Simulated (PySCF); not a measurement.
# A workflow on CBrF3 (bromofluoroform)

Aim: a geometry optimisation (HF/3-21G), then the harmonic vibrations, then a single-point energy (CCSD(T)/6-31G), then the charge distribution (wB97M-V/TZV) of CBrF3 (bromofluoroform). The job is set up through a Python script.

The calculation is run with PySCF 2.14.0.

**Measured values to compare with.**

NIST CCCBDB quotes, for the gas: dipole moment 0.64 D.

The runs below are set against these values where they give the same quantity.

## 1. The system as given

CBrF3 has 5 atoms, charge 0, and is taken as a singlet. SMILES: `FC(F)(F)Br`. All atoms were displaced at random from a relaxed shape. The run starts from this shape.

Bond lengths: F1–C2 1.354 Å, C2–F3 1.424 Å, C2–F4 1.419 Å, C2–Br5 1.886 Å. Angles: F1–C2–F3 107.4°, F1–C2–F4 101.0°, F1–C2–Br5 115.1°, F3–C2–F4 110.3°, F3–C2–Br5 111.9°, F4–C2–Br5 110.5°.

## 2. A structure relaxation at HF/3-21G (density fitting with def2-universal-jkfit) (run 1)

Contents of input.py:

```python
# FC(F)(F)Br
from pyscf import gto, scf
from pyscf.geomopt.geometric_solver import kernel as optimise

mol = gto.M(
    atom='''
F      0.112636     0.035961     1.402342
C     -0.013288    -0.050079     0.056824
F     -0.821637    -1.187907    -0.223271
F      1.331056    -0.295183    -0.326895
Br    -0.669541     1.503894    -0.787195
''',
    basis='3-21g',
    verbose=3,
    max_memory=1860,
)

calc0 = scf.RHF(mol)
calc0 = calc0.density_fit(auxbasis='def2-universal-jkfit')
converged, mol_eq = optimise(calc0, maxsteps=100)
print('converged:', converged)
print(mol_eq.tostring())

calc0.reset(mol_eq)
mol = mol_eq
calc0.kernel()
e_final = calc0.e_tot
print('E = %.10f Eh' % e_final)
```

Command:

```sh
$ OMP_NUM_THREADS=1 python input.py
```

The program printed:

```text
maxiter                   100
[... 25 lines left out ...]
> Convergence Criteria:
[... 17 lines left out ...]
WARN: Mole.unit (angstrom) is changed to Bohr
[... 11 lines left out ...]
Step    0 : Gradient = 6.026e-02/9.262e-02 (rms/max) Energy = -2894.3826463508
[... 31 lines left out ...]
converged SCF energy = -2894.39934334778
[... 41 lines left out ...]
converged SCF energy = -2894.39945945725
[... 32 lines left out ...]
Converged! =D
[... 1 line left out ...]
converged: True
F           0.06236527        0.05847902        1.40002577
C           0.02996455       -0.09440129        0.07465945
F          -0.73990925       -1.14476581       -0.21692580
F           1.26849441       -0.33661723       -0.35946654
Br         -0.68168897        1.52399131       -0.77648789
converged SCF energy = -2894.39945993955
E = -2894.3994599396 Eh
```

Wall time 15 s (1 thread of Intel Xeon at 2.50GHz (Skylake/Cascade Lake), shared host); peak memory 0.21 GiB.

The path in brief:

```
step  energy from the first frame kept (eV)  largest force (eV/Å)
   0                                 0.0000                4.7629
   1                                -0.4160                1.1144
   2                                -0.4543                0.3962
   3                                -0.4573                0.1157
   4                                -0.4575                0.0167
   5                                -0.4575                0.0057
```

After the run. Bond lengths: F1–C2 1.335 Å, C2–F3 1.335 Å, C2–F4 1.335 Å, C2–Br5 1.962 Å. Angles: F1–C2–F3 108.7°, F1–C2–F4 108.7°, F1–C2–Br5 110.2°, F3–C2–F4 108.8°, F3–C2–Br5 110.2°, F4–C2–Br5 110.2°.

## 3. The harmonic vibrations at HF/3-21G (density fitting with def2-universal-jkfit) (run 2)

Contents of input.py:

```python
# FC(F)(F)Br
from pyscf import gto, symm
from pyscf.hessian import thermo

molecule = gto.Mole()
molecule.atom = '''
F        0.350361      -0.570069       1.705650
C        0.317960      -0.723015       0.380191
F       -0.451954      -1.773375       0.088616
F        1.556380      -0.965274      -0.053863
Br      -0.393694       0.895377      -0.470956
'''
molecule.max_memory = 1860
molecule.basis = '3-21g'
molecule.verbose = 3
molecule.build()

mf = molecule.RHF()
mf = mf.density_fit(auxbasis='def2-universal-jkfit')
mf.kernel()

e_final = mf.e_tot
print(f'total energy: {e_final:.8f} hartree')
hess = mf.Hessian().kernel()
modes = thermo.harmonic_analysis(molecule, hess)
thermo.dump_normal_mode(molecule, modes)
symm.geom.TOLERANCE = 1e-3  # for the symmetry number
th = thermo.thermo(mf, modes['freq_au'], 800, 101325)
thermo.dump_thermo(molecule, th)
```

Command:

```sh
$ OMP_NUM_THREADS=1 python input.py
```

The program printed:

```text
converged SCF energy = -2894.39945993057
total energy: -2894.39945993 hartree
[... 50 lines left out ...]
Gibbs free energy [Eh] -2894.48026
```

Wall time 26 s (1 thread of Intel Xeon at 2.50GHz (Skylake/Cascade Lake), shared host); peak memory 0.41 GiB.

## 4. A single-point energy at CCSD(T)/6-31G (run 3)

Contents of run.py:

```python
from pyscf import gto, cc

system = gto.M(
    atom='''
F      0.062365     0.058479     1.400026
C      0.029965    -0.094401     0.074659
F     -0.739909    -1.144766    -0.216926
F      1.268494    -0.336617    -0.359467
Br    -0.681689     1.523991    -0.776488
''',
    verbose=4,
    spin=0,
    basis='6-31g',
    max_memory=1860,
)

mf = system.RHF()
mf.kernel()

mycc = cc.CCSD(mf)
mycc.kernel()
e_t = mycc.ccsd_t()
etot = mycc.e_tot + e_t
print(f'total energy: {etot:.8f} hartree')
mf.analyze()
```

Command:

```sh
$ OMP_NUM_THREADS=1 python run.py
```

The program printed:

```text
PySCF version 2.14.0

[... 57 lines left out ...]
converged SCF energy = -2908.09993310933
[... 33 lines left out ...]
DFT Exchange-Correlation Energy =     -125.070630726189393
[... 10 lines left out ...]
MO #9   energy= -11.6038328321542  occ= 2
[... 8 lines left out ...]
MO #18  energy= -3.19516110813404  occ= 2
[... 8 lines left out ...]
MO #27  energy= -0.739888675223145 occ= 2
[... 8 lines left out ...]
MO #36  energy= 0.314255425517836  occ= 0
[... 8 lines left out ...]
MO #45  energy= 0.713596983071792  occ= 0
[... 8 lines left out ...]
MO #54  energy= 1.73607589644217   occ= 0
[... 8 lines left out ...]
MO #63  energy= 4.480818328293     occ= 0
[... 71 lines left out ...]
Dipole moment(X, Y, Z, Debye): -0.40728,  0.92650, -0.48772
```

Wall time 42 s (1 thread of Intel Xeon at 2.50GHz (Skylake/Cascade Lake), shared host); peak memory 0.35 GiB.

## 5. The charge distribution at wB97M-V/TZV (sfX2C, nlc grid 1) (run 4)

Contents of mol.xyz:

```xyz
5
CBrF3
F      0.062365     0.058479     1.400026
C      0.029965    -0.094401     0.074659
F     -0.739909    -1.144766    -0.216926
F      1.268494    -0.336617    -0.359467
Br    -0.681689     1.523991    -0.776488
```

Contents of run.py:

```python
import numpy
from pyscf import gto, scf, dft, lo

mol = gto.Mole()
mol.atom = 'mol.xyz'
mol.basis = 'tzv'
mol.verbose = 4
mol.max_memory = 1860
mol.spin = 0
mol.build()

mf = dft.RKS(mol)
mf.xc = 'wb97m-v'
mf = mf.sfx2c1e()
mf.nlcgrids.level = 1
mf.kernel()

etot = mf.e_tot
print('E = %.10f Eh' % etot)
dip = mf.dip_moment()
pop, q = mf.mulliken_pop()
quad = mf.quad_moment()
occ = mf.mo_coeff[:, mf.mo_occ > 0]
iaos = lo.vec_lowdin(lo.iao.iao(mol, occ), mf.get_ovlp())
c = iaos.T @ mf.get_ovlp() @ occ
pop_iao, q_iao = scf.hf.mulliken_pop(lo.iao.reference_mol(mol), (c * mf.mo_occ[mf.mo_occ > 0]) @ c.T, numpy.eye(c.shape[0]), verbose=0)
print('IAO charges', numpy.round(q_iao, 4))
```

Command:

```sh
$ OMP_NUM_THREADS=1 python run.py
```

The program printed:

```text
PySCF version 2.14.0

[... 87 lines left out ...]
converged SCF energy = -2936.60744649949
[... 1 line left out ...]
Dipole moment(X, Y, Z, Debye): -0.34850,  0.79264, -0.41722
[... 96 lines left out ...]
IAO charges [-0.2378  0.6756 -0.2378 -0.2378  0.0377]
```

Wall time 2.3 min (1 thread of Intel Xeon at 2.50GHz (Skylake/Cascade Lake), shared host); peak memory 0.44 GiB.

Atomic charges (e):

```
atom  Mulliken     IAO
  F1    -0.076  -0.238
  C2    +0.098  +0.676
  F3    -0.076  -0.238
  F4    -0.076  -0.238
 Br5    +0.131  +0.038
```

## 6. Results

| quantity | value |
| --- | --- |
| run 1, HF/3-21G: total energy at the end | -2894.39946 Eh |
| run 1, HF/3-21G: dipole moment | 0.88 D |
| run 1, HF/3-21G: HOMO energy | -12.36 eV |
| run 1, HF/3-21G: LUMO energy | 3.11 eV |
| run 1, HF/3-21G: HOMO–LUMO gap | 15.47 eV |
| run 2, HF/3-21G: lowest harmonic wavenumber | 309 cm⁻¹ |
| run 2, HF/3-21G: highest harmonic wavenumber | 1420 cm⁻¹ |
| run 2, HF/3-21G: zero-point energy | 41.2 kJ/mol |
| run 3, CCSD(T)/6-31G: total energy | -2908.76416 Eh |
| run 3, CCSD(T)/6-31G: dipole moment (Hartree–Fock density) | 1.12 D |
| run 3, CCSD(T)/6-31G: HOMO energy (Hartree–Fock orbitals) | -12.74 eV |
| run 3, CCSD(T)/6-31G: LUMO energy (Hartree–Fock orbitals) | 2.23 eV |
| run 3, CCSD(T)/6-31G: HOMO–LUMO gap (Hartree–Fock orbitals) | 14.97 eV |
| run 3, CCSD(T)/6-31G: correlation energy | -664.2 mEh |
| run 3, CCSD(T)/6-31G: (T) correction | -12.16 mEh |
| run 3, CCSD(T)/6-31G: T1 diagnostic | 0.008 |
| run 4, wB97M-V/TZV: total energy | -2936.60745 Eh |
| run 4, wB97M-V/TZV: dipole moment | 0.96 D |
| run 4, wB97M-V/TZV: HOMO energy | -11.78 eV |
| run 4, wB97M-V/TZV: LUMO energy | 0.42 eV |
| run 4, wB97M-V/TZV: HOMO–LUMO gap | 12.19 eV |

**Reading.** The program (run 2, HF/3-21G) took a symmetry number of 1 where this shape has 3, so the entropy in its output is too high by R ln(3/1) = 2.18 cal/(mol K). The optimisation (run 1, HF/3-21G) took 5 steps and changed the energy by -0.458 eV. Mulliken charges (run 1, HF/3-21G) run from -0.36 on F1 to +0.91 on C2. All 9 modes (run 2, HF/3-21G) are real, so the shape is a minimum at this level. At HF/3-21G: Experiment gives 0.64 D for the dipole moment (NIST CCCBDB), so the computed value is 0.24 D (37 %) too high. Mulliken charges (run 3, CCSD(T)/6-31G) of the mean-field density run from -0.35 on F1 to +0.80 on C2; they depend strongly on the basis.
